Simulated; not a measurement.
# C₅H₁₅AsSi: one molecule under many settings, part 2 of 2

Gaussian basis; the settings change from run to run. Earlier steps stand in the parts before.

### Step 9. HSE06/aug-cc-pVDZ

This run has charge -1, multiplicity 2, D3(BJ) with three-body dispersion, high accuracy.

The input, in.yaml:

```yaml
crystal:
  periodic: [false, false, false]
  atoms:
    - {symbol: C, position_ang: [-0.832436, -2.638378, -1.437966]}
    - {symbol: C, position_ang: [-0.166019, -1.866386, -0.313287]}
    - {symbol: As, position_ang: [0.572909, -0.139027, -0.950395]}
    - {symbol: Si, position_ang: [-1.494754, 0.985771, -1.149760]}
    - {symbol: C, position_ang: [1.195855, 0.633719, 0.784284]}
    - {symbol: C, position_ang: [0.153472, 0.727928, 1.881512]}
    - {symbol: C, position_ang: [1.848356, 1.978901, 0.510807]}
    - {symbol: H, position_ang: [-1.706234, -2.108156, -1.826431]}
    - {symbol: H, position_ang: [-1.172294, -3.619049, -1.094086]}
    - {symbol: H, position_ang: [-0.147851, -2.797011, -2.274649]}
    - {symbol: H, position_ang: [0.686605, -2.423461, 0.085098]}
    - {symbol: H, position_ang: [-0.863198, -1.697378, 0.509442]}
    - {symbol: H, position_ang: [-1.293370, 2.455138, -1.017068]}
    - {symbol: H, position_ang: [-2.065092, 0.720220, -2.497920]}
    - {symbol: H, position_ang: [-2.496774, 0.550688, -0.134735]}
    - {symbol: H, position_ang: [1.972298, -0.077122, 1.090745]}
    - {symbol: H, position_ang: [-0.627426, 1.450213, 1.625788]}
    - {symbol: H, position_ang: [0.613447, 1.067951, 2.816174]}
    - {symbol: H, position_ang: [-0.329967, -0.229464, 2.083433]}
    - {symbol: H, position_ang: [2.630144, 1.904421, -0.248257]}
    - {symbol: H, position_ang: [2.299771, 2.380262, 1.423851]}
    - {symbol: H, position_ang: [1.113260, 2.710221, 0.162021]}
basis:
  gaussian: {orbitals: aug-cc-pVDZ}
total_charge: -1
magnetization: {spin_polarized: true, initial_magnetization: 1}
hamiltonian: {xc: {name: HSE06}, dispersion: d3bjatm}
accuracy: high
output: {forces: true}
```

Started as:

```
> dft run in.yaml --threads 4 --pin off --events-out ev --progress --plain --max-ram 66560MiB --backend cuda --devices 0, --max-vram 37GiB
```

Standard output:

```text
Functional definition: HSE06
  name "HSE06"
  cite "Heyd, Scuseria & Ernzerhof, J. Chem. Phys. 118, 8207 (2003) doi:10.1063/1.1564060"
  cite "Krukau, Vydrov, Izmaylov & Scuseria, J. Chem. Phys. 125, 224106 (2006) doi:10.1063/1.2404663"
  cite "Heyd & Scuseria, J. Chem. Phys. 120, 7274 (2004) doi:10.1063/1.1668634"
  cite "Ernzerhof & Perdew, J. Chem. Phys. 109, 3313 (1998) doi:10.1063/1.476928"
  cite "Perdew, Burke & Ernzerhof, Phys. Rev. Lett. 77, 3865 (1996) doi:10.1103/PhysRevLett.77.3865"
  parent pbe
  parameter a = 0.25
  parameter omega = 0.11/bohr
  # The whole range is PBE's own exchange, as in plane waves. The composition of these papers is wPBEh.
  exchange = pbe_x - a*pbe_x_sr(omega) + a*exact_x_sr(omega)
  correlation = pbe_c
6108 factors; integrals over basis functions are off by at most 4.5e-9 eV
235 factors; integrals over basis functions are off by at most 1.6e-9 eV
mean field evaluation 1: about -74114.3702 eV, gradient 5.4e1 eV
mean field evaluation 2: about -74093.7576 eV, gradient 8.1e1 eV
mean field evaluation 4: about -74129.7072 eV, gradient 8.0e0 eV
mean field evaluation 8: about -74130.3004 eV, gradient 5.3e-1 eV
mean field evaluation 16: about -74130.5010 eV, gradient 4.5e-2 eV
mean field evaluation 32: about -74130.5011 eV, gradient 2.8e-4 eV
mean field evaluation 64: about -74130.2954 eV, gradient 2.3e0 eV
mean field evaluation 96: about -74130.3886 eV, gradient 1.9e-3 eV
mean field -74130.50105186 eV, -2724.2456661976 hartree, gradient 8.5e-8 eV, S^2 0.750086; 10 other end points of the search recorded, 0 dependent functions left out
the calculation of the forces begins
reference -74130.50105582 eV, -2724.2456663430 hartree; 47, 46 occupied and 266, 267 virtual orbitals, 6108 factors
Total energy: -74130.96604951 eV, -2724.2627545459 hartree
Atom 0 at    -0.832436    -2.638378    -1.437966 Å, force     0.046886     0.083332     0.086885 eV/Å
Atom 1 at    -0.166019    -1.866386    -0.313287 Å, force     0.009135     0.112125    -0.204477 eV/Å
Atom 2 at     0.572909    -0.139027    -0.950395 Å, force     0.098673    -0.061179    -0.050490 eV/Å
Atom 3 at    -1.494754     0.985771    -1.149760 Å, force     0.094826    -0.094263     0.071607 eV/Å
Atom 4 at     1.195855     0.633719     0.784284 Å, force    -0.111116     0.089697    -0.088749 eV/Å
Atom 5 at     0.153472     0.727928     1.881512 Å, force     0.042741    -0.012381    -0.125263 eV/Å
Atom 6 at     1.848356     1.978901     0.510807 Å, force    -0.058716    -0.086157     0.022897 eV/Å
Atom 7 at    -1.706234    -2.108156    -1.826431 Å, force    -0.194964     0.105400    -0.076291 eV/Å
Atom 8 at    -1.172294    -3.619049    -1.094086 Å, force    -0.071480    -0.233339     0.091808 eV/Å
Atom 9 at    -0.147851    -2.797011    -2.274649 Å, force     0.150688    -0.047102    -0.172412 eV/Å
Atom 10 at     0.686605    -2.423461     0.085098 Å, force     0.178394    -0.145839     0.106626 eV/Å
Atom 11 at    -0.863198    -1.697378     0.509442 Å, force    -0.126336     0.023806     0.165354 eV/Å
Atom 12 at    -1.293370     2.455138    -1.017068 Å, force     0.022320     0.271874     0.010724 eV/Å
Atom 13 at    -2.065092     0.720220    -2.497920 Å, force    -0.107796    -0.028037    -0.237356 eV/Å
Atom 14 at    -2.496774     0.550688    -0.134735 Å, force    -0.141285    -0.053150     0.122950 eV/Å
Atom 15 at     1.972298    -0.077122     1.090745 Å, force     0.155032    -0.133017     0.076715 eV/Å
Atom 16 at    -0.627426     1.450213     1.625788 Å, force    -0.144836     0.152934    -0.042202 eV/Å
Atom 17 at     0.613447     1.067951     2.816174 Å, force     0.104642     0.054633     0.210998 eV/Å
Atom 18 at    -0.329967    -0.229464     2.083433 Å, force    -0.088202    -0.210448     0.064317 eV/Å
Atom 19 at     2.630144     1.904421    -0.248257 Å, force     0.188528    -0.022512    -0.167818 eV/Å
Atom 20 at     2.299771     2.380262     1.423851 Å, force     0.099102     0.078657     0.192891 eV/Å
Atom 21 at     1.113260     2.710221     0.162021 Å, force    -0.146236     0.154966    -0.058715 eV/Å
Dipole moment:     0.153890     0.595298    -1.093702 e Å
```

Run time: 31 s. Hardware: 1 × H100 (card shared with other runs) with 4 threads of AMD EPYC 7R13, shared host; peak host memory 1.6 GiB.

Largest force 0.273 eV/Å, ⟨S²⟩ 0.750.

### Step 10. wB97/def2-SVP

This run has charge +1, multiplicity 2, atoms shaken by 0.03 Å, a grid of angular degree 11, finite nuclei.

The input, in.yaml:

```yaml
crystal:
  periodic: [false, false, false]
  atoms:
    - {symbol: C, position_ang: [-0.822575, -2.669294, -1.433387]}
    - {symbol: C, position_ang: [-0.218773, -1.881020, -0.300753]}
    - {symbol: As, position_ang: [0.541035, -0.137039, -0.952664]}
    - {symbol: Si, position_ang: [-1.521284, 1.004020, -1.156023]}
    - {symbol: C, position_ang: [1.216892, 0.641691, 0.811581]}
    - {symbol: C, position_ang: [0.130137, 0.799085, 1.878362]}
    - {symbol: C, position_ang: [1.840400, 1.982021, 0.519528]}
    - {symbol: H, position_ang: [-1.701374, -2.092908, -1.813917]}
    - {symbol: H, position_ang: [-1.207985, -3.656848, -1.089625]}
    - {symbol: H, position_ang: [-0.118479, -2.787764, -2.278688]}
    - {symbol: H, position_ang: [0.705596, -2.481680, 0.097937]}
    - {symbol: H, position_ang: [-0.869732, -1.716484, 0.516115]}
    - {symbol: H, position_ang: [-1.224548, 2.497981, -1.065233]}
    - {symbol: H, position_ang: [-2.089754, 0.726825, -2.471811]}
    - {symbol: H, position_ang: [-2.491893, 0.544815, -0.177761]}
    - {symbol: H, position_ang: [1.954084, -0.073936, 1.098408]}
    - {symbol: H, position_ang: [-0.611572, 1.380763, 1.647692]}
    - {symbol: H, position_ang: [0.640604, 1.084039, 2.797166]}
    - {symbol: H, position_ang: [-0.347545, -0.203243, 2.042860]}
    - {symbol: H, position_ang: [2.609461, 1.899133, -0.230967]}
    - {symbol: H, position_ang: [2.324229, 2.418910, 1.464328]}
    - {symbol: H, position_ang: [1.096427, 2.711434, 0.183671]}
basis:
  gaussian: {orbitals: def2-SVP, final_grid: {core_spheres: 5, valence_spheres: 4, degree: 11}, nuclear_model: gaussian}
total_charge: 1
magnetization: {spin_polarized: true, initial_magnetization: 1}
hamiltonian: {xc: {name: wB97}}
```

Started as:

```
> dft run in.yaml --threads 4 --pin off --events-out ev --progress --plain --max-ram 66560MiB --backend cpu
```

Standard output, cut to the lines that bear on the results:

```text
Functional definition: wB97
  name "wB97"
  cite "Chai & Head-Gordon, J. Chem. Phys. 128, 084106 (2008) doi:10.1063/1.2834918"
  cite "Becke, J. Chem. Phys. 107, 8554 (1997) doi:10.1063/1.475007"
[...]
  # The coefficients of nought are those of the uniform gas.
[...]
      + integral(e_c_pw_opposite_spin*poly(b97_u_opposite, 1, cos1, cos2, cos3, cos4))
2219 factors; their error is unknown
720 factors; integrals over basis functions are off by at most 1.6e-5 eV
[...]
mean field -74128.87191359 eV, -2724.1857964702 hartree, gradient 1.5e-5 eV, S^2 0.754000; 2 other end points of the search recorded, 0 dependent functions left out
reference -74128.87190907 eV, -2724.1857963042 hartree; 46, 45 occupied and 149, 150 virtual orbitals, 2219 factors
Total energy: -74128.87190907 eV, -2724.1857963042 hartree
```

Run time: 9 s. Hardware: 4 threads of AMD EPYC 7R13, shared host; peak memory 1.2 GiB.

⟨S²⟩ 0.754.

### Step 11. The runs in one table

| level | charge | multiplicity | geometry | functions | energy (eV) | time |
| --- | --- | --- | --- | --- | --- | --- |
| r2SCAN0/aug-cc-pVDZ | 0 | 1 | shaken, point charge | 313 | -74146.347 | 3.2 s |
| RPBE/def2-TZVP | 1 | 2 | relaxed | 330 | -74139.568 | 7 s |
| wB97M-V/cc-pVTZ-DK | 0 | 1 | relaxed, point charge | 437 | -74838.215 | 26 s |
| HF/def2-mTZVP | 0 | 3 | scaled | 198 | -74026.082 | 58 s |
| PBE-QIDH/def2-mTZVP | 0 | 3 | relaxed, point charge | 198 | -74113.512 | 24 s |
| wB97X-V/def2-TZVP | -1 | 2 | relaxed | 330 | -74141.183 | 18 s |
| r2SCAN/cc-pVTZ | 0 | 1 | relaxed | 437 | -74148.286 | 4.8 s |
| HSE06/aug-cc-pVDZ | -1 | 2 | relaxed | 313 | -74130.966 | 31 s |
| wB97/def2-SVP | 1 | 2 | shaken | 195 | -74128.872 | 9 s |

### Step 12. Outcome

What follows sums up all 2 parts.

| quantity | value |
| --- | --- |
| runs | 9 |
| quickest | r2SCAN0/aug-cc-pVDZ, 3.2 s |
| slowest | HF/def2-mTZVP, 58 s |

**Reading.** The runs differ in state or geometry as well as level, so their energies can't be set against each other. Run time spans a factor of 18, from r2SCAN0/aug-cc-pVDZ to HF/def2-mTZVP. The jobs differ in tasks and options as well as level. At the PBE0-D4/def2-TZVP geometry and in the same state, the sound runs without point charges leave forces up to 0.20 eV/Å (r2SCAN/cc-pVTZ).
